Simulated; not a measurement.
**Sc2Co: magnetic states**

The task, for Sc2Co: make a base run at the listed cell, then find which magnetic order is lowest, then follow the energy without spin against volume.

Program: an electronic-structure code. Level of theory: DFT PBE, scalar-relativistic, plane waves, PAW. These are calculated values, not measurements.

## 1. The system as given

Symmetry: I4/mcm, No. 140, tetragonal system. Conventional cell: a = 6.377 Å, b = 6.377 Å, c = 5.618 Å, α = 90.00°, β = 90.00°, γ = 90.00°. Sc (site symmetry m2m) is surrounded by 4 Co at 2.74 Å and 3 Sc at 3.12 to 3.15 Å. Co (site symmetry 422) has 8 Sc at 2.74 Å and 2 Co at 2.81 Å in its first shell of neighbours.

Coordinates:

```cif
data_structure
_symmetry_space_group_name_H-M 'I4/mcm'
_symmetry_Int_Tables_number 140
_cell_length_a 6.3770
_cell_length_b 6.3770
_cell_length_c 5.6180
_cell_angle_alpha 90.000
_cell_angle_beta 90.000
_cell_angle_gamma 90.000
_cell_volume 228.46
loop_
_atom_site_label
_atom_site_type_symbol
_atom_site_symmetry_multiplicity
_atom_site_Wyckoff_symbol
_atom_site_fract_x
_atom_site_fract_y
_atom_site_fract_z
_atom_site_occupancy
Sc1 Sc 8 h 0.17440 0.67440 0.00000 1
Co1 Co 4 a 0.00000 0.00000 0.25000 1
```

Source of the structure: the Crystallography Open Database. It is taken as it stands there.

## 2. Probe: one point at the start

Contents of input.yaml:

```yaml
crystal:
  lattice:
    - [-3.1885, 3.1885, 2.809]
    - [3.1885, -3.1885, 2.809]
    - [3.1885, 3.1885, -2.809]
  atoms:
    - { symbol: Sc, position: [0.6744, 0.1744, 0.8488] }
    - { symbol: Sc, position: [0.1744, 0.3256, 0.5] }
    - { symbol: Sc, position: [0.3256, 0.8256, 0.1512] }
    - { symbol: Sc, position: [0.8256, 0.6744, 0.5] }
    - { symbol: Co, position: [0.25, 0.25, 0.0], spin: 3.0 }
    - { symbol: Co, position: [0.75, 0.75, 0.0], spin: 3.0 }
basis:
  ecutwfc: 420
kpoints:
  mp_grid: { grid: [4, 4, 4] }
hamiltonian:
  xc: pbe
scf:
  occupations: { method: gaussian, width: 0.1 }
output:
  forces: true
  stress: true
  eigenvalues: true
  populations: true
magnetization:
  spin_polarized: true
```

Run with:

```
$ dft run input.yaml --threads 1 --pin off --max-ram 2560MiB --backend cpu --events-out ev --progress --plain --runs-dir out
```

Standard output, shortened:

```text
[...]
WARN: the starting moments were not kept: the SCF closed with an absolute magnetisation of 5.4e-5 μB, where they sum to 6 μB in size (2 sites). That is at most 0.1 of that sum. Measured as dr2_m measures the in/out step, that magnetisation stands 2.8e-10 eV from none, at or under the [...]
SCF converged after 15 iterations
Magnetization: -0.0000 μB (39.0000 up, 39.0000 down)
Absolute magnetization: 0.0001 μB (∫|ρ↑−ρ↓|, with the PAW one-centre terms)
Spin contamination: 0.0000 ħ² per cell (⟨S²⟩ above its minimum at these occupations)
Per-site moments (μB) at R_I (Å): [(-5.512185326345232e-6, 1.1312378753073482), (-5.512185325795243e-6, 1.1312378753073482), (-5.512185326285365e-6, 1.1312378753073482), (-5.51218532603686e-6, 1.131237875307348), (5.651541992158486e-6, 1.131237875307348), (5.651541991978714e-6, 1.1312378753073482)]
Free energy (F): -18797.059717 eV
[...]
E sigma→0 (E₀):  -18797.042734 eV
Entropy (-TS):   -0.033966 eV (-5.661 meV/atom)
Fermi energy:    11.639670 eV
[...]
--- Forces (eV/Å), atoms counted from 1 ---
  atom   1  Sc     0.13329092     0.13329092     0.00000000
  atom   2  Sc    -0.13329092     0.13329092    -0.00000000
  atom   3  Sc    -0.13329092    -0.13329092     0.00000000
  atom   4  Sc     0.13329092    -0.13329092     0.00000000
  atom   5  Co     0.00000000     0.00000000     0.00000000
  atom   6  Co     0.00000000     0.00000000     0.00000000
[...]
--- Stress (GPa, compression-positive) ---
       -2.416166       0.000000       0.000000
        0.000000      -2.416166      -0.000000
        0.000000       0.000000      -1.535909
  P = ⅓ Tr σ = -2.1227 GPa (-21.227 kbar)
--- Band table (eV; the first three rows and the last of 26) ---
[...]
--- Löwdin populations: 6 sites ---
  site symbol       q [e]    m [muB]
     0     Sc     10.7857    -0.0000
     1     Sc     10.7857    -0.0000
     2     Sc     10.7857    -0.0000
     3     Sc     10.7857    -0.0000
     4     Co     16.9987     0.0000
     5     Co     16.9987     0.0000
  spilling = 0.011024 (of n_electrons = 78.000000)
```

It took 14 s on 1 thread of Intel Xeon at 2.80GHz (Skylake/Cascade Lake), shared host; peak memory 0.52 GiB.

By site:

| atom | Löwdin electrons |
| --- | --- |
| Sc1 | 10.79 |
| Sc2 | 10.79 |
| Sc3 | 10.79 |
| Sc4 | 10.79 |
| Co5 | 17.00 |
| Co6 | 17.00 |

The Löwdin counts miss 0.86 of the 78 electrons, which the atomic orbitals do not span, so they are no charges.

The probe gives pressure -2.1 GPa, largest force 0.19 eV/Å, gap on this mesh none (metal). The gap decides the next run's mesh: 8×8×8 points.

## 3. Base run on a denser mesh

input.yaml: that of step 2 with these lines changed.

```diff
@@ -10,4 +10,4 @@
     - { symbol: Sc, position: [0.8256, 0.6744, 0.5] }
-    - { symbol: Co, position: [0.25, 0.25, 0.0], spin: 3.0 }
-    - { symbol: Co, position: [0.75, 0.75, 0.0], spin: 3.0 }
+    - { symbol: Co, position: [0.25, 0.25, 0.0] }
+    - { symbol: Co, position: [0.75, 0.75, 0.0] }
 basis:
@@ -15,3 +15,3 @@
 kpoints:
-  mp_grid: { grid: [4, 4, 4] }
+  mp_grid: { grid: [8, 8, 8] }
 hamiltonian:
@@ -25,3 +25,5 @@
   populations: true
-magnetization:
-  spin_polarized: true
+  write_density: true
+  write_potential: true
+  elf: true
+  volumetric_format: npy
```

Run with:

```
$ dft run input.yaml --threads 1 --pin off --max-ram 2560MiB --backend cpu --events-out ev --progress --plain --runs-dir out
```

Standard output, shortened:

```text
Warning: RAYON_NUM_THREADS=1 ignored (pool sized by the plan → 1); use --threads N
[...]
Pseudopotentials: kind: paw
Pseudopotential: Sc, paw, valence charge 11, recommended cutoff 420 eV (normal), Sc.paw
Pseudopotential: Co, paw, valence charge 17, recommended cutoff 420 eV (normal), Co.paw
Functional definition: PBE
[...]
Crystal: 6 atoms, lattice volume = 114.231 Å³
Basis set: ecut = 420 eV, 2225 PW (Γ), exchange–correlation on 72×72×72 points (8 copies of the dense FFT grid, shifted against one another)
Bands: 47, of which v1, the nominal top of the filled ones, is band 39 counted from 1 (38 counted from 0)
Symmetry: 16 space group operations
Space group: I4/mcm (ITA 140), of the structure as read, at distance tolerance 4.9e-5 Å
k-points: 59 of 512
[...]
SCF iter   1: F=—  HF=-18797.058654 eV  |F-HF|=—  |Δ(HF+E_count)|=         —  Δρ=8.59e-3  dr2=8.28e-2  ethr=1.77e-3  ⟨swp⟩=6.0  Hψ=9638  notcnv=0
[...]
Free energy (F): -18797.058756 eV
[...]
E sigma→0 (E₀):  -18797.041498 eV
Entropy (-TS):   -0.034517 eV (-5.753 meV/atom)
Fermi energy:    11.638304 eV
[...]
--- Forces (eV/Å), atoms counted from 1 ---
  atom   1  Sc     0.14371098     0.14371098     0.00000000
  atom   2  Sc    -0.14371098     0.14371098    -0.00000000
  atom   3  Sc    -0.14371098    -0.14371098     0.00000000
  atom   4  Sc     0.14371098    -0.14371098     0.00000000
  atom   5  Co     0.00000000     0.00000000     0.00000000
  atom   6  Co    -0.00000000    -0.00000000     0.00000000
[...]
--- Stress (GPa, compression-positive) ---
       -2.409314       0.000000       0.000000
        0.000000      -2.409314      -0.000000
       -0.000000       0.000000      -1.587175
  P = ⅓ Tr σ = -2.1353 GPa (-21.353 kbar)
--- Band table (eV; the first three rows and the last of 59) ---
[...]
--- Löwdin populations: 6 sites ---
  site symbol       q [e]
     0     Sc     10.7877
     1     Sc     10.7877
     2     Sc     10.7877
     3     Sc     10.7877
     4     Co     16.9981
     5     Co     16.9981
  spilling = 0.010933 (of n_electrons = 78.000000)
```

Run time: 18 s. Hardware: 1 thread of Intel Xeon at 2.80GHz (Skylake/Cascade Lake), shared host; peak memory 0.58 GiB.

Per atom:

| atom | Löwdin electrons |
| --- | --- |
| Sc1 | 10.79 |
| Sc2 | 10.79 |
| Sc3 | 10.79 |
| Sc4 | 10.79 |
| Co5 | 17.00 |
| Co6 | 17.00 |

The Löwdin counts miss 0.85 of the 78 electrons, which the atomic orbitals do not span, so they are no charges.

Axes a, b and c in the maps are those of this run's conventional cell (a, b, c = 6.377, 6.377, 5.618 Å).

Density in a lattice plane of the grid's cell (edges 6.38 and 6.38 Å, at 0.000 of the third edge), which holds Sc.

Values in e/Å³, 12 rows by 12 columns:
```
0.22 0.20 0.16 0.12 0.10 0.10 0.14 1.10 3.39 1.53 0.23 0.20
0.17 0.23 0.38 0.22 0.11 0.10 0.19 3.39 7.39 4.62 0.38 0.16
0.16 1.54 4.62 2.13 0.22 0.12 0.16 1.53 4.62 2.16 0.22 0.12
0.19 3.39 7.39 4.61 0.38 0.16 0.17 0.23 0.38 0.22 0.11 0.10
0.14 1.10 3.39 1.53 0.23 0.20 0.22 0.20 0.16 0.12 0.10 0.10
0.11 0.14 0.19 0.16 0.17 0.22 0.25 0.22 0.17 0.16 0.19 0.14
0.14 0.10 0.10 0.12 0.16 0.20 0.22 0.20 0.23 1.53 3.39 1.10
0.19 0.10 0.11 0.22 0.38 0.23 0.17 0.16 0.38 4.61 7.39 3.39
0.16 0.12 0.22 2.16 4.62 1.53 0.16 0.12 0.22 2.13 4.62 1.54
0.17 0.16 0.38 4.62 7.39 3.39 0.19 0.10 0.11 0.22 0.38 0.23
0.22 0.20 0.23 1.53 3.39 1.10 0.14 0.10 0.10 0.12 0.16 0.20
0.25 0.22 0.17 0.16 0.19 0.14 0.11 0.14 0.19 0.16 0.17 0.22
```
Columns run along the first of these edges and rows up along the second, over one cell in 12 and 12 even steps from the bottom left corner. Atoms in the plane (fractional): Sc at (0.17, 0.67), Sc at (0.33, 0.17), Sc at (0.83, 0.33), Sc at (0.67, 0.83).

ELF in the same plane.

Ten even steps from '0' (0.07) to '9' (0.75):
```
555653211122002676301455
554332223431028989940256
431000002330059614971145
202465300220059624971034
027999940021027999940021
059624971034202465300220
059614971145421000002330
028989940256554332223431
002676301455555653211122
110000014555555541000001
022111235655555410367620
013432223345565204998982
003320000012454117941695
002200356420243017942695
012004999972012004999972
243017942695002200356420
454117941695003320000013
565204998982013432223345
555410367620022111235655
555541000001110000014555
```
Columns run along the first of these edges and rows up along the second, over one cell in 24 and 20 even steps from the bottom left corner. Atoms in the plane (fractional): Sc at (0.17, 0.67), Sc at (0.33, 0.17), Sc at (0.83, 0.33), Sc at (0.67, 0.83).

Both are smooth fields of the valence electrons: close to the nuclei they are not physical.

Outside the cores ELF peaks at 0.61 between the atoms, 2.1 Å from Sc.

This run gives -3132.8402 eV/atom at zero smearing, pressure -2.14 GPa, largest force 0.203 eV/Å and no gap on the mesh.

## 4. Magnetic start: large parallel starting moments

input.yaml: that of step 3 with these lines changed.

```diff
@@ -10,4 +10,4 @@
     - { symbol: Sc, position: [0.8256, 0.6744, 0.5] }
-    - { symbol: Co, position: [0.25, 0.25, 0.0] }
-    - { symbol: Co, position: [0.75, 0.75, 0.0] }
+    - { symbol: Co, position: [0.25, 0.25, 0.0], spin: 4.5 }
+    - { symbol: Co, position: [0.75, 0.75, 0.0], spin: 4.5 }
 basis:
@@ -20,2 +20,3 @@
   occupations: { method: gaussian, width: 0.1 }
+  lower_state_search: "off"
 output:
@@ -25,5 +26,3 @@
   populations: true
-  write_density: true
-  write_potential: true
-  elf: true
-  volumetric_format: npy
+magnetization:
+  spin_polarized: true
```

Run with:

```
$ dft run input.yaml --threads 1 --pin off --max-ram 2560MiB --backend cpu --events-out ev --progress --plain --runs-dir out
```

Standard output, shortened:

```text
Warning: RAYON_NUM_THREADS=1 ignored (pool sized by the plan → 1); use --threads N
[...]
[... 4 set-up lines as earlier in the session ...]
[...]
Crystal: 6 atoms, lattice volume = 114.231 Å³
Basis set: ecut = 420 eV, 2225 PW (Γ), exchange–correlation on 72×72×72 points (8 copies of the dense FFT grid, shifted against one another)
Bands: 53, of which v1, the nominal top of the filled ones, is band 39 counted from 1 (38 counted from 0)
[... 2 set-up lines as earlier in the session ...]
Magnetic group: BNS 140.541 (UNI 1201), of the structure as read, at distance tolerance 4.9e-5 Å
k-points: 59 of 512
[...]
Starting moments: Σ|m| = 9 μB on 2 of 6 sites
[...]
WARN: the starting moments were not kept: the SCF closed with an absolute magnetisation of 4.9e-5 μB, where they sum to 9 μB in size (2 sites). That is at most 0.1 of that sum. Measured as dr2_m measures the in/out step, that magnetisation stands 4.5e-10 eV from none, at or under the [...]
Free energy (F): -18797.058756 eV
[...]
E sigma→0 (E₀):  -18797.041497 eV
Entropy (-TS):   -0.034517 eV (-5.753 meV/atom)
Fermi energy:    11.638346 eV
[...]
--- Forces (eV/Å), atoms counted from 1 ---
  atom   1  Sc     0.14374246     0.14374246     0.00000000
  atom   2  Sc    -0.14374246     0.14374246    -0.00000000
  atom   3  Sc    -0.14374246    -0.14374246     0.00000000
  atom   4  Sc     0.14374246    -0.14374246    -0.00000000
  atom   5  Co     0.00000000     0.00000000     0.00000000
  atom   6  Co    -0.00000000     0.00000000     0.00000000
[...]
--- Stress (GPa, compression-positive) ---
       -2.409398       0.000000       0.000000
        0.000000      -2.409398       0.000000
        0.000000       0.000000      -1.587098
  P = ⅓ Tr σ = -2.1353 GPa (-21.353 kbar)
--- Band table (eV; the first three rows and the last of 118) ---
[...]
--- Löwdin populations: 6 sites ---
  site symbol       q [e]    m [muB]
     0     Sc     10.7877     0.0000
     1     Sc     10.7877     0.0000
     2     Sc     10.7877     0.0000
     3     Sc     10.7877     0.0000
     4     Co     16.9981    -0.0000
     5     Co     16.9981    -0.0000
  spilling = 0.010933 (of n_electrons = 78.000000)
```

It took 75 s on 1 thread of Intel Xeon at 2.80GHz (Skylake/Cascade Lake), shared host; peak memory 0.79 GiB.

Result: -3132.8402 eV/atom at zero smearing, pressure -2.14 GPa, largest force 0.203 eV/Å and no gap on the mesh. The moments have vanished. The log warns that the starting moments were lost.

## 5. Start: antiferromagnetic in the cell, signs +-

input.yaml: that of step 4 with these lines changed.

```diff
@@ -10,4 +10,4 @@
     - { symbol: Sc, position: [0.8256, 0.6744, 0.5] }
-    - { symbol: Co, position: [0.25, 0.25, 0.0], spin: 4.5 }
-    - { symbol: Co, position: [0.75, 0.75, 0.0], spin: 4.5 }
+    - { symbol: Co, position: [0.25, 0.25, 0.0], spin: 3.0 }
+    - { symbol: Co, position: [0.75, 0.75, 0.0], spin: -3.0 }
 basis:
```

Run with:

```
$ dft run input.yaml --threads 1 --pin off --max-ram 2560MiB --backend cpu --events-out ev --progress --plain --runs-dir out
```

Standard output, shortened:

```text
Warning: RAYON_NUM_THREADS=1 ignored (pool sized by the plan → 1); use --threads N
[...]
[... 4 set-up lines as earlier in the session ...]
[...]
Crystal: 6 atoms, lattice volume = 114.231 Å³
Basis set: ecut = 420 eV, 2225 PW (Γ), exchange–correlation on 72×72×72 points (8 copies of the dense FFT grid, shifted against one another)
Bands: 51, of which v1, the nominal top of the filled ones, is band 39 counted from 1 (38 counted from 0)
Symmetry: 8 space group operations
Space group: I422 (ITA 97), of the structure as read, at distance tolerance 4.9e-5 Å
Magnetic group: BNS 140.549 (UNI 1209), of the structure as read, at distance tolerance 4.9e-5 Å
k-points: 59 of 512 (time reversal used)
[...]
Starting moments: Σ|m| = 6 μB on 2 of 6 sites
Starting magnetic order: antiferromagnet; an inversion exchanges its spin sublattices: spin-degenerate at every k-point
[...]
WARN: the starting moments were not kept: the SCF closed with an absolute magnetisation of 4.2e-5 μB, where they sum to 6 μB in size (2 sites). That is at most 0.1 of that sum. Measured as dr2_m measures the in/out step, that magnetisation stands 6.1e-10 eV from none, at or under the [...]
Free energy (F): -18797.058756 eV
[...]
E sigma→0 (E₀):  -18797.041497 eV
Entropy (-TS):   -0.034517 eV (-5.753 meV/atom)
Fermi energy:    11.638347 eV
[...]
--- Forces (eV/Å), atoms counted from 1 ---
  atom   1  Sc     0.14374256     0.14374256     0.00000000
  atom   2  Sc    -0.14374256     0.14374256     0.00000000
  atom   3  Sc    -0.14374256    -0.14374256     0.00000000
  atom   4  Sc     0.14374256    -0.14374256    -0.00000000
  atom   5  Co    -0.00000000     0.00000000     0.00000000
  atom   6  Co     0.00000000     0.00000000     0.00000000
[...]
--- Stress (GPa, compression-positive) ---
       -2.409412       0.000000       0.000000
        0.000000      -2.409412       0.000000
        0.000000       0.000000      -1.587104
  P = ⅓ Tr σ = -2.1353 GPa (-21.353 kbar)
--- Band table (eV; the first three rows and the last of 118) ---
[...]
--- Löwdin populations: 6 sites ---
  site symbol       q [e]    m [muB]
     0     Sc     10.7877     0.0000
     1     Sc     10.7877     0.0000
     2     Sc     10.7877     0.0000
     3     Sc     10.7877     0.0000
     4     Co     16.9981    -0.0000
     5     Co     16.9981    -0.0000
  spilling = 0.010933 (of n_electrons = 78.000000)
```

Wall time 1.8 min (1 thread of Intel Xeon at 2.80GHz (Skylake/Cascade Lake), shared host); peak memory 0.76 GiB.

This run gives -3132.8402 eV/atom at zero smearing, pressure -2.14 GPa, largest force 0.203 eV/Å and no gap on the mesh. The moments have vanished. The log warns that the starting moments were lost.

## 6. Which state is lowest

All runs keep the base geometry. Signs run over the atoms with starting moments. Energies are extrapolated to zero smearing. The moments by site are integrated in spheres around the atoms, sized by the neighbour distance.

| start | ends | energy above the lowest (meV/atom) | site moments (μB) | gap on the mesh (eV) | pressure (GPa) | CPU time |
| --- | --- | --- | --- | --- | --- | --- |
| no spin | non-magnetic (imposed) | 0.00 | none | metal | -2.1 | 18 s |
| large parallel starting moments | non-magnetic | 0.00 | none over 0.05 | metal | -2.1 | 76 s |
| antiferromagnetic in the cell, signs +- | non-magnetic | 0.00 | none over 0.05 | metal | -2.1 | 1.8 min |

## 7. V/V0 = 1.06, start: no spin polarisation

Contents of input.yaml:

```yaml
crystal:
  lattice:
    - [-3.2510354843, 3.2510354843, 2.8640924182]
    - [3.2510354843, -3.2510354843, 2.8640924182]
    - [3.2510354843, 3.2510354843, -2.8640924182]
  atoms:
    - { symbol: Sc, position: [0.6744, 0.1744, 0.8488] }
    - { symbol: Sc, position: [0.1744, 0.3256, 0.5] }
    - { symbol: Sc, position: [0.3256, 0.8256, 0.1512] }
    - { symbol: Sc, position: [0.8256, 0.6744, 0.5] }
    - { symbol: Co, position: [0.25, 0.25, 0.0] }
    - { symbol: Co, position: [0.75, 0.75, 0.0] }
basis:
  ecutwfc: 420
kpoints:
  mp_grid: { grid: [8, 8, 8] }
hamiltonian:
  xc: pbe
scf:
  occupations: { method: gaussian, width: 0.1 }
  lower_state_search: "off"
output:
  forces: true
  stress: true
  eigenvalues: true
```

Run with:

```
$ dft run input.yaml --threads 1 --pin off --max-ram 2560MiB --backend cpu --events-out ev --progress --plain --runs-dir out
```

Standard output, shortened:

```text
Warning: RAYON_NUM_THREADS=1 ignored (pool sized by the plan → 1); use --threads N
[...]
[... 4 set-up lines as earlier in the session ...]
[...]
Crystal: 6 atoms, lattice volume = 121.085 Å³
Basis set: ecut = 420 eV, 2353 PW (Γ), exchange–correlation on 80×80×80 points (8 copies of the dense FFT grid, shifted against one another)
Bands: 47, of which v1, the nominal top of the filled ones, is band 39 counted from 1 (38 counted from 0)
[... 2 set-up lines as earlier in the session ...]
k-points: 59 of 512
[...]
SCF iter   1: F=—  HF=-18796.871801 eV  |F-HF|=—  |Δ(HF+E_count)|=         —  Δρ=8.09e-3  dr2=7.91e-2  ethr=1.77e-3  ⟨swp⟩=6.0  Hψ=9663  notcnv=0
[...]
SCF iter   8: F=-18796.872323 eV  HF=-18796.872323 eV  |F-HF|=4.96e-8  |Δ(HF+E_count)|=   1.20e-9  Δρ=7.74e-6  dr2=5.67e-8  ethr=1.28e-10  ⟨swp⟩=8.3  Hψ=9330  notcnv=0
[...]
SCF converged after 8 iterations
Free energy (F): -18796.872323 eV
[...]
E sigma→0 (E₀):  -18796.854672 eV
Entropy (-TS):   -0.035302 eV (-5.884 meV/atom)
Fermi energy:    10.840496 eV
[...]
--- Forces (eV/Å), atoms counted from 1 ---
  atom   1  Sc     0.19797931     0.19797931    -0.00000000
  atom   2  Sc    -0.19797931     0.19797931     0.00000000
  atom   3  Sc    -0.19797931    -0.19797931     0.00000000
  atom   4  Sc     0.19797931    -0.19797931    -0.00000000
  atom   5  Co    -0.00000000     0.00000000    -0.00000000
  atom   6  Co    -0.00000000     0.00000000     0.00000000
[...]
--- Stress (GPa, compression-positive) ---
       -6.614104       0.000000      -0.000000
        0.000000      -6.614104      -0.000000
       -0.000000       0.000000      -5.893837
  P = ⅓ Tr σ = -6.3740 GPa (-63.740 kbar)
--- Band table (eV; the first three rows and the last of 59) ---
[...]
```

Wall time 14 s (1 thread of Intel Xeon at 2.80GHz (Skylake/Cascade Lake), shared host); peak memory 0.6 GiB.

Result: -3132.8091 eV/atom at zero smearing, pressure -6.37 GPa, largest force 0.280 eV/Å and no gap on the mesh.

(Continued in part 2 of 2.)
